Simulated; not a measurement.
# Si: energy landscapes

This session takes Si and sets out to compute energies and forces of randomly disturbed cells and measure how stiffly atom 1 (Si) is held.

Program: an electronic-structure code. Level of theory: DFT LDA, scalar-relativistic, plane waves, PAW. These are calculated values, not measurements.

1 further run of the same task is left out (set aside as unsound or not needed). Runs told in other sessions of the task aren't counted.

## (1) The system as given

Symmetry: C2/m, No. 12, monoclinic system. The conventional cell has a = 13.717 Å, b = 3.817 Å, c = 6.291 Å, α = 90.00°, β = 96.73°, γ = 90.00°. Si (site symmetry m) has 4 Si at 2.32 to 2.36 Å in its first shell of neighbours. Si (site symmetry m) has 4 Si at 2.36 to 2.39 Å in its first shell of neighbours. Si (site symmetry m) is surrounded by 4 Si at 2.30 to 2.32 Å. Si (site symmetry m) is surrounded by 4 Si at 2.30 to 2.39 Å.

As a file:

```
CELL_PARAMETERS angstrom
6.85861 -1.90840 0.00196
6.85861 1.90840 0.00196
-0.73908 0.00000 6.24714
ATOMIC_POSITIONS crystal
Si 0.05526 0.05526 0.87329
Si 0.94474 0.94474 0.12671
Si 0.55899 0.55899 0.65324
Si 0.44101 0.44101 0.34676
Si 0.21250 0.21250 0.05713
Si 0.78750 0.78750 0.94287
Si 0.72705 0.72705 0.58568
Si 0.27295 0.27295 0.41432
```

It goes back to an entry of the Materials Project, which need not be the stable form.

It is the result of an earlier relaxation at this level (volume 20.44 Å³/atom; gap on the mesh: 0.13 eV).

## (2) Zero of energy

Reference values: F = -4868.5957 eV; pressure 0.01 GPa; largest force 0.003 eV/Å; gap on the mesh 0.13 eV. It was computed beforehand with the settings of the runs below.

## (3) Next: rattled cells

All atoms are moved at random with no net shift, in some cells together with a random strain.

## (4) At rms move = 0.049 Å

File input.yaml:

```yaml
crystal:
  lattice:
    - [6.8586134754, -1.9084045226, 0.0019555789]
    - [6.8586134754, 1.9084045226, 0.0019555789]
    - [-0.7390757491, 0.0, 6.2471364583]
  atoms:
    - { symbol: Si, position: [0.0585149888, 0.0505855961, 0.8698341974] }
    - { symbol: Si, position: [0.9507576966, 0.939480465, 0.1334553358] }
    - { symbol: Si, position: [0.5607707318, 0.5562394192, 0.658596252] }
    - { symbol: Si, position: [0.4340922793, 0.4452088024, 0.3359115335] }
    - { symbol: Si, position: [0.2055882603, 0.2187601581, 0.051410047] }
    - { symbol: Si, position: [0.7866214579, 0.7918749821, 0.945135544] }
    - { symbol: Si, position: [0.7303602646, 0.7233847601, 0.5794854264] }
    - { symbol: Si, position: [0.2732943208, 0.2744658169, 0.426171664] }
basis:
  ecutwfc: 420
kpoints:
  mp_grid: { grid: [10, 10, 6] }
hamiltonian:
  xc: lda
scf:
  occupations: { method: gaussian, width: 0.03 }
output:
  forces: true
  stress: true
  eigenvalues: true
```

Started as:

```
$ dft run input.yaml --threads 2 --pin off --max-ram 5120MiB --backend cpu --events-out ev --progress --plain --runs-dir out
```

The program printed (excerpt; [...] marks lines left out):

```text
Warning: RAYON_NUM_THREADS=2 ignored (pool sized by the plan → 2); use --threads N
[...]
Pseudopotentials: kind: paw
Pseudopotential: Si, paw, valence charge 4, recommended cutoff 420 eV (normal), Si.paw
Functional definition: SPW92
[...]
Crystal: 8 atoms, lattice volume = 163.543 Å³
Basis set: ecut = 420 eV, 3179 PW (Γ)
Bands: 24, of which v1, the nominal top of the filled ones, is band 16 counted from 1 (15 counted from 0)
Symmetry: 1 space group operations
Space group: P1 (ITA 1), of the structure as read, at distance tolerance 5.5e-5 Å
k-points: 304 of 600 (time reversal used)
[...]
SCF iter   1: F=—  HF=-4868.394768 eV  |F-HF|=—  |Δ(HF+E_count)|=         —  Δρ=3.96e-3  dr2=2.35e-2  ethr=1.77e-3  ⟨swp⟩=7.5  Hψ=44711  notcnv=0  defer=43
[...]
SCF iter   6: F=-4868.388914 eV  HF=-4868.388914 eV  |F-HF|=4.85e-9  |Δ(HF+E_count)|=   3.75e-8  Δρ=4.17e-6  dr2=5.49e-8  ethr=3.13e-10  ⟨swp⟩=8.6  Hψ=43003  notcnv=0
[...]
SCF converged after 6 iterations
Free energy (F): -4868.388914 eV
[...]
E sigma→0 (E₀):  -4868.388804 eV
Entropy (-TS):   -0.000219 eV (-0.027 meV/atom)
Fermi energy:    6.159854 eV
[...]
--- Forces (eV/Å), atoms counted from 1 ---
  atom   1  Si    -0.16094687     0.07783432     0.52070146
  atom   2  Si     0.29873311     0.59075254    -0.95198402
  atom   3  Si    -0.07063830    -0.04306545    -0.89766057
  atom   4  Si     0.10992947    -0.61258969     1.39444068
  atom   5  Si     0.16898137    -0.19535898     0.85317326
  atom   6  Si    -0.24774136     0.14843141    -0.50681062
  atom   7  Si    -0.32003598     0.24840808     1.09181062
  atom   8  Si     0.22171703    -0.21441167    -1.50364545
[...]
--- Stress (GPa, compression-positive) ---
       -0.978352       0.119444      -0.790721
        0.119444       2.936339      -0.394314
       -0.790721      -0.394314      -1.446468
  P = ⅓ Tr σ = 0.1705 GPa (1.705 kbar)
--- Band table (eV; the first three rows and the last of 304) ---
  k-point 0: bands = ["-6.3060", "-4.0899", "-3.9425", "-3.2228", "-1.0778", "-0.6757", "0.5900", "1.4900", "2.5747", "3.0837", "3.4942", "4.8272", "5.0038", "5.2242", "5.4677", "6.2928", "6.3757", "7.2363", "7.6056", "7.9081", "8.4135", "8.4184", "8.9447", "9.2193"]
[...]
```

It took 89 s on 2 threads of Intel Xeon at 2.50GHz (Skylake/Cascade Lake), shared host; peak memory 1.1 GiB.

## (5) At rms move = 0.094 Å

File input.yaml:

```yaml
crystal:
  lattice:
    - [6.7766978565, -1.9006377176, 0.0021611331]
    - [6.7705599663, 1.878558395, -0.0177116233]
    - [-0.7387910278, -0.0313380769, 6.2816284704]
  atoms:
    - { symbol: Si, position: [0.0587658649, 0.0545853247, 0.8502184234] }
    - { symbol: Si, position: [0.952002732, 0.9358693051, 0.1366887695] }
    - { symbol: Si, position: [0.5444341593, 0.5824117037, 0.6562080575] }
    - { symbol: Si, position: [0.4400040553, 0.4391648635, 0.3518134465] }
    - { symbol: Si, position: [0.2043549868, 0.215402295, 0.0640995479] }
    - { symbol: Si, position: [0.781825102, 0.8009548697, 0.9483340528] }
    - { symbol: Si, position: [0.7233302156, 0.720011065, 0.5932197248] }
    - { symbol: Si, position: [0.2952828841, 0.2516005735, 0.3994179777] }
basis:
  ecutwfc: 420
kpoints:
  mp_grid: { grid: [10, 10, 6] }
hamiltonian:
  xc: lda
scf:
  occupations: { method: gaussian, width: 0.03 }
output:
  forces: true
  stress: true
  eigenvalues: true
```

Started as:

```
$ dft run input.yaml --threads 2 --pin off --max-ram 5120MiB --backend cpu --events-out ev --progress --plain --runs-dir out
```

The program printed (excerpt; [...] marks lines left out):

```text
Warning: RAYON_NUM_THREADS=2 ignored (pool sized by the plan → 2); use --threads N
[...]
[... 3 set-up lines as earlier in the session ...]
[...]
Crystal: 8 atoms, lattice volume = 160.776 Å³
Basis set: ecut = 420 eV, 3161 PW (Γ)
Bands: 24, of which v1, the nominal top of the filled ones, is band 16 counted from 1 (15 counted from 0)
[... 1 set-up line as earlier in the session ...]
Space group: P1 (ITA 1), of the structure as read, at distance tolerance 5.4e-5 Å
k-points: 304 of 600 (time reversal used)
[...]
SCF iter   1: F=—  HF=-4867.905100 eV  |F-HF|=—  |Δ(HF+E_count)|=         —  Δρ=4.13e-3  dr2=3.62e-2  ethr=1.77e-3  ⟨swp⟩=7.4  Hψ=44578  notcnv=0  defer=52
[...]
SCF iter   7: F=-4867.895065 eV  HF=-4867.895065 eV  |F-HF|=1.67e-9  |Δ(HF+E_count)|=   2.06e-9  Δρ=1.42e-6  dr2=6.95e-9  ethr=3.13e-10  ⟨swp⟩=8.8  Hψ=32090  notcnv=0
[...]
SCF converged after 7 iterations
Free energy (F): -4867.895065 eV
[...]
E sigma→0 (E₀):  -4867.895061 eV
Entropy (-TS):   -0.000006 eV (-0.001 meV/atom)
Fermi energy:    6.301059 eV
[...]
--- Forces (eV/Å), atoms counted from 1 ---
  atom   1  Si    -0.90310371     1.36932544     2.47879384
  atom   2  Si     1.23588242     0.23599393    -0.86857781
  atom   3  Si    -1.42916756    -1.45102657    -1.17443599
  atom   4  Si     0.80370435    -0.18830521     0.11257146
  atom   5  Si     0.01947378     0.20160941    -1.52478562
  atom   6  Si    -0.94406770    -0.17208796    -0.32606823
  atom   7  Si     2.27576494    -0.61942401    -0.96186610
  atom   8  Si    -1.05846476     0.62391350     2.26436823
[...]
--- Stress (GPa, compression-positive) ---
        4.064221      -0.217098       1.190853
       -0.217098       2.325087       1.447386
        1.190853       1.447386       1.395494
  P = ⅓ Tr σ = 2.5949 GPa (25.949 kbar)
--- Band table (eV; the first three rows and the last of 304) ---
[... band rows left out ...]
[...]
```

Wall time 84 s (2 threads of Intel Xeon at 2.50GHz (Skylake/Cascade Lake), shared host); peak memory 1.1 GiB.

## (6) rms move = 0.334 Å

File input.yaml:

```yaml
crystal:
  lattice:
    - [6.8586134754, -1.9084045226, 0.0019555789]
    - [6.8586134754, 1.9084045226, 0.0019555789]
    - [-0.7390757491, 0.0, 6.2471364583]
  atoms:
    - { symbol: Si, position: [0.0710872711, 0.0515728923, 0.8509015998] }
    - { symbol: Si, position: [0.9757563756, 0.8963719572, 0.1717311338] }
    - { symbol: Si, position: [0.5282888696, 0.5867722251, 0.6061711913] }
    - { symbol: Si, position: [0.5674382944, 0.3149559557, 0.3639449127] }
    - { symbol: Si, position: [0.1595158516, 0.2302397776, 0.0448319332] }
    - { symbol: Si, position: [0.7325711901, 0.8385283097, 0.9191479624] }
    - { symbol: Si, position: [0.7757535507, 0.6952282421, 0.6136939016] }
    - { symbol: Si, position: [0.1895885969, 0.3863306404, 0.4295773651] }
basis:
  ecutwfc: 420
kpoints:
  mp_grid: { grid: [10, 10, 6] }
hamiltonian:
  xc: lda
scf:
  occupations: { method: gaussian, width: 0.03 }
output:
  forces: true
  stress: true
  eigenvalues: true
```

Started as:

```
$ dft run input.yaml --threads 2 --pin off --max-ram 5120MiB --backend cpu --events-out ev --progress --plain --runs-dir out
```

The program printed (excerpt; [...] marks lines left out):

```text
Warning: RAYON_NUM_THREADS=2 ignored (pool sized by the plan → 2); use --threads N
[...]
[... 3 set-up lines as earlier in the session ...]
[...]
Crystal: 8 atoms, lattice volume = 163.543 Å³
Basis set: ecut = 420 eV, 3179 PW (Γ)
Bands: 24, of which v1, the nominal top of the filled ones, is band 16 counted from 1 (15 counted from 0)
[... 2 set-up lines as earlier in the session ...]
k-points: 304 of 600 (time reversal used)
[...]
SCF iter   1: F=—  HF=-4863.117697 eV  |F-HF|=—  |Δ(HF+E_count)|=         —  Δρ=4.35e-3  dr2=3.43e-2  ethr=1.77e-3  ⟨swp⟩=7.4  Hψ=44870  notcnv=0  defer=77
[...]
SCF iter   7: F=-4863.109874 eV  HF=-4863.109874 eV  |F-HF|=1.36e-8  |Δ(HF+E_count)|=   5.93e-8  Δρ=2.89e-6  dr2=3.95e-8  ethr=3.13e-10  ⟨swp⟩=10.2  Hψ=36590  notcnv=0
[...]
SCF converged after 7 iterations
Free energy (F): -4863.109874 eV
[...]
E sigma→0 (E₀):  -4863.109523 eV
Entropy (-TS):   -0.000702 eV (-0.088 meV/atom)
Fermi energy:    6.079168 eV
[...]
--- Forces (eV/Å), atoms counted from 1 ---
  atom   1  Si    -3.85138030     0.79076009    -1.38901515
  atom   2  Si     0.53399129    -5.32991725    -5.32690413
  atom   3  Si     1.76588716    -0.77005240     2.70532898
  atom   4  Si    -1.52058674     5.46831762     1.67406369
  atom   5  Si     4.29687108     0.49473195     2.38939279
  atom   6  Si     1.01051067     0.61544194     6.48920996
  atom   7  Si    -3.36829710     3.84777769    -2.72633368
  atom   8  Si     1.13299447    -5.11704733    -3.81571559
[...]
--- Stress (GPa, compression-positive) ---
        3.547321      -2.686208       3.766662
       -2.686208       5.775386      14.102937
        3.766662      14.102937      12.653347
  P = ⅓ Tr σ = 7.3254 GPa (73.254 kbar)
--- Band table (eV; the first three rows and the last of 304) ---
[... band rows left out ...]
[...]
```

Run time: 81 s. Hardware: 2 threads of Intel Xeon at 2.50GHz (Skylake/Cascade Lake), shared host; peak memory 1.1 GiB.

## (7) rms move = 0.261 Å

File input.yaml:

```yaml
crystal:
  lattice:
    - [7.3574147214, -1.9568925857, -0.3470510269]
    - [7.3640757092, 1.9808710727, -0.3084371393]
    - [-1.0935783392, 0.0619112058, 6.5560326281]
  atoms:
    - { symbol: Si, position: [0.0593405282, 0.0635095948, 0.9005412086] }
    - { symbol: Si, position: [0.9062775009, 0.9638576743, 0.1390114123] }
    - { symbol: Si, position: [0.5109483262, 0.634407816, 0.6384538677] }
    - { symbol: Si, position: [0.5343030919, 0.375484106, 0.3287912825] }
    - { symbol: Si, position: [0.2028752345, 0.2407615992, 0.0791357566] }
    - { symbol: Si, position: [0.8222681451, 0.7459308228, 0.9490998972] }
    - { symbol: Si, position: [0.7222697087, 0.7102543938, 0.5956401126] }
    - { symbol: Si, position: [0.2417174645, 0.265793993, 0.3693264625] }
basis:
  ecutwfc: 420
kpoints:
  mp_grid: { grid: [10, 10, 6] }
hamiltonian:
  xc: lda
scf:
  occupations: { method: gaussian, width: 0.03 }
output:
  forces: true
  stress: true
  eigenvalues: true
```

Started as:

```
$ dft run input.yaml --threads 2 --pin off --max-ram 5120MiB --backend cpu --events-out ev --progress --plain --runs-dir out
```

The program printed (excerpt; [...] marks lines left out):

```text
[...]
SCF converged after 8 iterations
Free energy (F): -4862.854006 eV
[...]
E sigma→0 (E₀):  -4862.853623 eV
Entropy (-TS):   -0.000767 eV (-0.096 meV/atom)
Fermi energy:    4.652068 eV
[...]
--- Forces (eV/Å), atoms counted from 1 ---
  atom   1  Si    -0.13939278     0.70612498    -0.85349364
  atom   2  Si     1.15855436    -5.65859779    -3.84396733
  atom   3  Si    -2.32339495    -0.99089050     0.96786407
  atom   4  Si    -0.52802617     6.10068602     3.97207138
  atom   5  Si    -1.82358856    -1.94742809    -9.27315781
  atom   6  Si     0.33241576     2.09771686    -0.26293852
  atom   7  Si     2.15593508     0.19924056    -1.84008369
  atom   8  Si     1.16748460    -0.50685421    11.13372015
[...]
--- Stress (GPa, compression-positive) ---
       -4.744963       1.225024       4.328028
        1.225024      -3.435634       3.067830
        4.328028       3.067830       8.517814
  P = ⅓ Tr σ = 0.1124 GPa (1.124 kbar)
--- Band table (eV; the first three rows and the last of 304) ---
  k-point 0: bands = ["-7.3418", "-5.4815", "-4.9142", "-3.8297", "-3.5622", "-1.6456", "-0.2850", "0.5324", "1.1978", "2.0248", "2.5995", "2.9246", "3.5592", "3.8063", "4.6331", "4.7413", "5.1038", "5.4892", "5.5121", "5.9841", "6.2438", "6.4143", "7.5178", "7.5594"]
[...]
```

It took 1.7 min on 2 threads of Intel Xeon at 2.50GHz (Skylake/Cascade Lake), shared host; peak memory 1.3 GiB.

(Part 1 of 2 ends here.)
